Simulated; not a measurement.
# NiS: magnetic states

Aim: for NiS, compare magnetic states; the runs are single point and relaxing cell and atoms.

Program: an electronic-structure code. Level of theory: DFT PBEsol+U, scalar-relativistic, plane waves, PAW. These are calculated values, not measurements.

**What was measured.**

NiS, hexagonal NiAs-type phase

Q: Which phase is meant, and what is its c axis?
A: The NiAs-type form (P6₃/mmc), which is metastable at room temperature, where millerite is the stable form. A value quoted from earlier work gives c = 5.351 Å at room temperature, in the metallic state [1]. Cooling into the antiferromagnetic state lengthens c by about 1% [2], so a calculation for that state should not be judged against the room-temperature cell.

Q: When does the metal become a nonmetal?
A: At 246 K in polycrystalline Ni₀.₉₉₅S and 161 K in Ni₀.₉₈S [2]. Nickel vacancies lower the transition sharply; the two compositions were themselves estimated from these temperatures, using an earlier diagram [2]. Antiferromagnetic order sets in at the transition, according to earlier work cited there [2].

Q: How large is the gap?
A: Below the transition, the optical conductivity of both vacancy-containing samples has its onset near 0.15 eV, with a small Drude-like rise remaining at lower energy [2]. This is an onset read from the spectrum, not the gap of a stoichiometric crystal. The source treats it as a charge-transfer gap [2].

Q: Where do the valence and conduction states lie?
A: In the metallic phase, X-ray photoemission from polycrystalline NiS shows mainly Ni 3d states about 1.3 eV below the Fermi level, S 3p states near 4 eV and a further structure near 7 eV that the source's band calculation lacks [1]. Inverse photoemission places an empty e_g peak about 0.7 eV above the Fermi level [1]. Resolution is about 0.8 eV [1].

Q: And the core levels?
A: The Ni 2p₃/₂ and 2p₁/₂ binding energies are 853.4 and 870.7 eV, both with pronounced satellites [1]. These energies include relaxation around the core hole, which ground-state eigenvalues omit.

Sources

[1] "Electronic structure of NiS_{1-x}Se_x" (2000, arXiv:cond-mat/0004254)
[2] "Optical study of the metal-nonmetal transition in NiS" (1998, arXiv:cond-mat/9811329)

The values used for the comparison:

“Phonons and Anisotropic Thermal Expansion Behaviour of NiX (X = S, Se, Te)”, 2019, arxiv:1902.08005 quotes, for a bulk crystal of NiS at 293 K: lattice constant a 3.4395 Å.

From “Electronic structure of NiS1-xSex”, 2000, arxiv:cond-mat/0004254, for a bulk crystal of NiS at 300 K: lattice constant c 5.351 Å.

The runs below are set against these values where they give the same quantity.

### Step 1. Starting point

The structure is hexagonal, space group P6_3/mmc (No. 194). The conventional cell has a = 3.425 Å, b = 3.425 Å, c = 5.340 Å, α = 90.00°, β = 90.00°, γ = 120.00°. Ni (site symmetry -3m) has 6 S at 2.39 Å and 2 Ni at 2.67 Å as nearest neighbours. S (site symmetry -6m2) has 6 Ni at 2.39 Å as nearest neighbours.

Coordinates:

```xyz
4
Lattice="3.4250 0.0000 0.0000 -1.7125 2.9661 0.0000 0.0000 0.0000 5.3400" Properties=species:S:1:pos:R:3 pbc="T T T"
Ni    0.0000    0.0000    0.0000
Ni    0.0000    0.0000    2.6700
S     0.0000    1.9774    1.3350
S     1.7125    0.9887    4.0050
```

The structure rests on an entry of the Crystallography Open Database; cell or positions may have been set otherwise for this series.

### Step 2. Single point: NiS, moments +−

input.yaml reads:

```yaml
crystal:
  lattice:
    - [3.425, 0.0, 0.0]
    - [-1.7125, 2.966137008, 0.0]
    - [0.0, 0.0, 5.34]
  atoms:
    - { symbol: Ni, position: [0.0, 0.0, 0.0], spin: 1.5 }
    - { symbol: Ni, position: [0.0, 0.0, 0.5], spin: -1.5 }
    - { symbol: S, position: [0.3333333333, 0.6666666667, 0.25] }
    - { symbol: S, position: [0.6666666667, 0.3333333333, 0.75] }
magnetization:
  spin_polarized: true
scf:
  occupations: { method: gaussian, width: 0.02 }
output:
  forces: true
  stress: true
  populations: true
  write_density: true
  write_potential: true
  elf: true
  volumetric_format: npy
hamiltonian:
  hubbard: { sites: [{ species: Ni, l: d, u_eff: 2.0 }] }
  xc: pbesol
kpoints:
  mp_grid: { grid: [16, 16, 10] }
```

The run is started by

```sh
$ dft run input.yaml --threads 2 --pin off --max-ram 6144MiB --backend cpu --events-out ev --progress --plain --runs-dir out
```

The program printed, cut to the lines that bear on the results:

```text
Warning: RAYON_NUM_THREADS=2 ignored (pool sized by the plan → 2); use --threads N
Ni: projections on atomic orbitals take those of the free atom [Ne] 3s2 3p6 3d8 4s2, of charge +0.00 (hamiltonian.pseudopotentials.projection_atoms); the dataset's partial waves leave at most 1.6e-6 of an orbital's norm unspanned inside its sphere
S: projections on atomic orbitals take those of the free atom [Ne] 3s2 3p4, of charge +0.00 (hamiltonian.pseudopotentials.projection_atoms); the dataset's partial waves leave at most 1.6e-7 of an orbital's norm unspanned inside its sphere
[...]
Pseudopotentials: kind: paw
Pseudopotential: Ni, paw, valence charge 18, recommended cutoff 420 eV (normal), Ni.paw
[...]
--- Forces (eV/Å), atoms counted from 1 ---
  atom   1  Ni     0.00000000     0.00000000     0.00000000
  atom   2  Ni     0.00000000     0.00000000     0.00000000
  atom   3  S     -0.00000000     0.00000000     0.00000937
  atom   4  S      0.00000000    -0.00000000    -0.00000937
[...]
--- Stress (GPa, compression-positive) ---
       -2.100914      -0.000000      -0.000000
       -0.000000      -2.100914      -0.000000
       -0.000000      -0.000000      -4.953796
  P = ⅓ Tr σ = -3.0519 GPa (-30.519 kbar)
--- Band table (eV; the first three rows and the last of 528) ---
[...]
Occupation matrices written to <dir>
--- Löwdin populations: 4 sites ---
  site symbol       q [e]    m [muB]
     0     Ni     17.3314     0.8911
     1     Ni     17.3313    -0.8911
     2      S      6.4662     0.0000
     3      S      6.4662     0.0000
  spilling = 0.008434 (of n_electrons = 48.000000)
```

It took 55 s on 2 threads of Intel Xeon Platinum 8375C at 2.90GHz (Ice Lake), shared host; peak memory 1.1 GiB.

By site:

```
atom  moment in the atom's sphere (μB)  Löwdin electrons
 Ni1                              0.93             17.33
 Ni2                             -0.93             17.33
  S3                              0.00              6.47
  S4                              0.00              6.47
```

The Löwdin counts miss 0.40 of the 48 electrons, which the atomic orbitals do not span, so they are no charges.

Density in a lattice plane of the grid's cell (edges 3.43 and 5.34 Å, at 0.000 of the third edge), which holds Ni.

Ten even steps from '0' (0.15 e/Å³) to '9' (60.75 e/Å³):
```
5310000000000013
1000000000000000
0000000000000000
0000000000000000
0000000000000000
0000000000000000
0000000000000000
1000000000000000
5310000000000013
9620000000000026
5310000000000013
1000000000000000
0000000000000000
0000000000000000
0000000000000000
0000000000000000
0000000000000000
1000000000000000
5310000000000013
9620000000000026
```
Columns run along the first of these edges and rows up along the second, over one cell in 16 and 20 even steps from the bottom left corner. Atoms in the plane (fractional): Ni at (0.00, 0.00), Ni at (0.00, 0.50).

ELF in the same plane.

Values, 12 rows by 8 columns:
```
0.44 0.28 0.16 0.27 0.33 0.27 0.16 0.28
0.21 0.15 0.27 0.57 0.65 0.57 0.27 0.15
0.16 0.20 0.41 0.67 0.70 0.67 0.41 0.20
0.20 0.15 0.27 0.57 0.65 0.57 0.27 0.15
0.44 0.28 0.16 0.27 0.34 0.27 0.16 0.28
0.70 0.43 0.20 0.14 0.13 0.14 0.20 0.43
0.44 0.28 0.16 0.27 0.34 0.27 0.16 0.28
0.20 0.15 0.27 0.57 0.65 0.57 0.27 0.15
0.16 0.20 0.41 0.67 0.70 0.67 0.41 0.20
0.21 0.15 0.27 0.57 0.65 0.57 0.27 0.15
0.44 0.28 0.16 0.27 0.33 0.27 0.16 0.28
0.73 0.44 0.20 0.14 0.13 0.14 0.20 0.44
```
Columns run along the first of these edges and rows up along the second, over one cell in 8 and 12 even steps from the bottom left corner. Atoms in the plane (fractional): Ni at (0.00, 0.00), Ni at (0.00, 0.50).

Both are smooth fields of the valence electrons: close to the nuclei they are not physical.

Spin density (up less down) in a lattice plane of the grid's cell (edges 3.43 and 5.34 Å, at 0.000 of the third edge), which holds Ni.

Ten even steps from '0' (-3.61 e/Å³) to '9' (3.99 e/Å³):
```
7654444444444456
4544444444444445
4444444444444444
4444444444444444
4444444444444444
4444444444444444
4444444444444444
4444444444444444
2234444444444432
0134444444444431
2234444444444432
4444444444444444
4444444444444444
4444444444444444
4444444444444444
4444444444444444
4444444444444444
4544444444444445
7654444444444456
9854444444444458
```
Columns run along the first of these edges and rows up along the second, over one cell in 16 and 20 even steps from the bottom left corner. Atoms in the plane (fractional): Ni at (0.00, 0.00), Ni at (0.00, 0.50).

Outside the cores ELF peaks at 0.87 on the S–Ni line, 0.8 Å from S; 0.87 in the shell around S, 0.7 Å from S; 0.86 beside S, off the lines to its neighbours, 0.8 Å from S.

### Step 3. Single point: no spin

input.yaml reads:

```yaml
crystal:
  lattice:
    - [3.425, 0.0, 0.0]
    - [-1.7125, 2.966137008, 0.0]
    - [0.0, 0.0, 5.34]
  atoms:
    - { symbol: Ni, position: [0.0, 0.0, 0.0] }
    - { symbol: Ni, position: [0.0, 0.0, 0.5] }
    - { symbol: S, position: [0.3333333333, 0.6666666667, 0.25] }
    - { symbol: S, position: [0.6666666667, 0.3333333333, 0.75] }
scf:
  occupations: { method: gaussian, width: 0.02 }
output:
  forces: true
  stress: true
hamiltonian:
  hubbard: { sites: [{ species: Ni, l: d, u_eff: 2.0 }] }
  xc: pbesol
kpoints:
  mp_grid: { grid: [16, 16, 10] }
```

The run is started by

```sh
$ dft run input.yaml --threads 2 --pin off --max-ram 6144MiB --backend cpu --events-out ev --progress --plain --runs-dir out
```

The program printed, cut to the lines that bear on the results:

```text
Warning: RAYON_NUM_THREADS=2 ignored (pool sized by the plan → 2); use --threads N
Ni: projections on atomic orbitals take those of the free atom [Ne] 3s2 3p6 3d8 4s2, of charge +0.00 (hamiltonian.pseudopotentials.projection_atoms); the dataset's partial waves leave at most 1.6e-6 of an orbital's norm unspanned inside its sphere
[...]
Fermi energy:    12.734092 eV
[...]
--- Forces (eV/Å), atoms counted from 1 ---
  atom   1  Ni     0.00000000     0.00000000    -0.00000000
  atom   2  Ni     0.00000000     0.00000000     0.00000000
  atom   3  S      0.00000000     0.00000000    -0.00000000
  atom   4  S     -0.00000000    -0.00000000     0.00000000
[...]
--- Stress (GPa, compression-positive) ---
       -7.241995      -0.000000       0.000000
       -0.000000      -7.241995      -0.000000
        0.000000      -0.000000     -11.323431
  P = ⅓ Tr σ = -8.6025 GPa (-86.025 kbar)
Occupation matrices written to <dir>
```

Run time: 11 s. Hardware: 2 threads of Intel Xeon Platinum 8375C at 2.90GHz (Ice Lake), shared host; peak memory 0.69 GiB.

### Step 4. Single point: moments ++

input.yaml, as its differences from that of step 3:

```diff
@@ -6,6 +6,8 @@
   atoms:
-    - { symbol: Ni, position: [0.0, 0.0, 0.0] }
-    - { symbol: Ni, position: [0.0, 0.0, 0.5] }
+    - { symbol: Ni, position: [0.0, 0.0, 0.0], spin: 1.5 }
+    - { symbol: Ni, position: [0.0, 0.0, 0.5], spin: 1.5 }
     - { symbol: S, position: [0.3333333333, 0.6666666667, 0.25] }
     - { symbol: S, position: [0.6666666667, 0.3333333333, 0.75] }
+magnetization:
+  spin_polarized: true
 scf:
@@ -15,2 +17,3 @@
   stress: true
+  populations: true
 hamiltonian:
```

The run is started by

```sh
$ dft run input.yaml --threads 2 --pin off --max-ram 6144MiB --backend cpu --events-out ev --progress --plain --runs-dir out
```

The program printed, cut to the lines that bear on the results:

```text
[...]
SCF converged after 2 iterations
Magnetization: -0.0000 μB (24.0000 up, 24.0000 down)
Absolute magnetization: 2.1894 μB (∫|ρ↑−ρ↓|, with the PAW one-centre terms)
Spin contamination: 1.0998 ħ² per cell (⟨S²⟩ above its minimum at these occupations)
[...]
       -0.000000      -2.101581      -0.000000
       -0.000000      -0.000000      -4.954636
  P = ⅓ Tr σ = -3.0526 GPa (-30.526 kbar)
--- Band table (eV; the first three rows and the last of 528) ---
[...]
Occupation matrices written to <dir>
--- Löwdin populations: 4 sites ---
  site symbol       q [e]    m [muB]
     0     Ni     17.3314     0.8910
     1     Ni     17.3314    -0.8910
     2      S      6.4662     0.0000
     3      S      6.4662     0.0000
  spilling = 0.008434 (of n_electrons = 48.000000)
```

It took 6.1 min on 2 threads of Intel Xeon Platinum 8375C at 2.90GHz (Ice Lake), shared host; peak memory 3.6 GiB.

Site by site:

```csv
atom,moment in the atom's sphere (μB),Löwdin electrons
Ni1,0.93,17.33
Ni2,-0.93,17.33
S3,0.00,6.47
S4,0.00,6.47
```

The Löwdin counts miss 0.40 of the 48 electrons, which the atomic orbitals do not span, so they are no charges.

(Continued in part 2 of 3.)
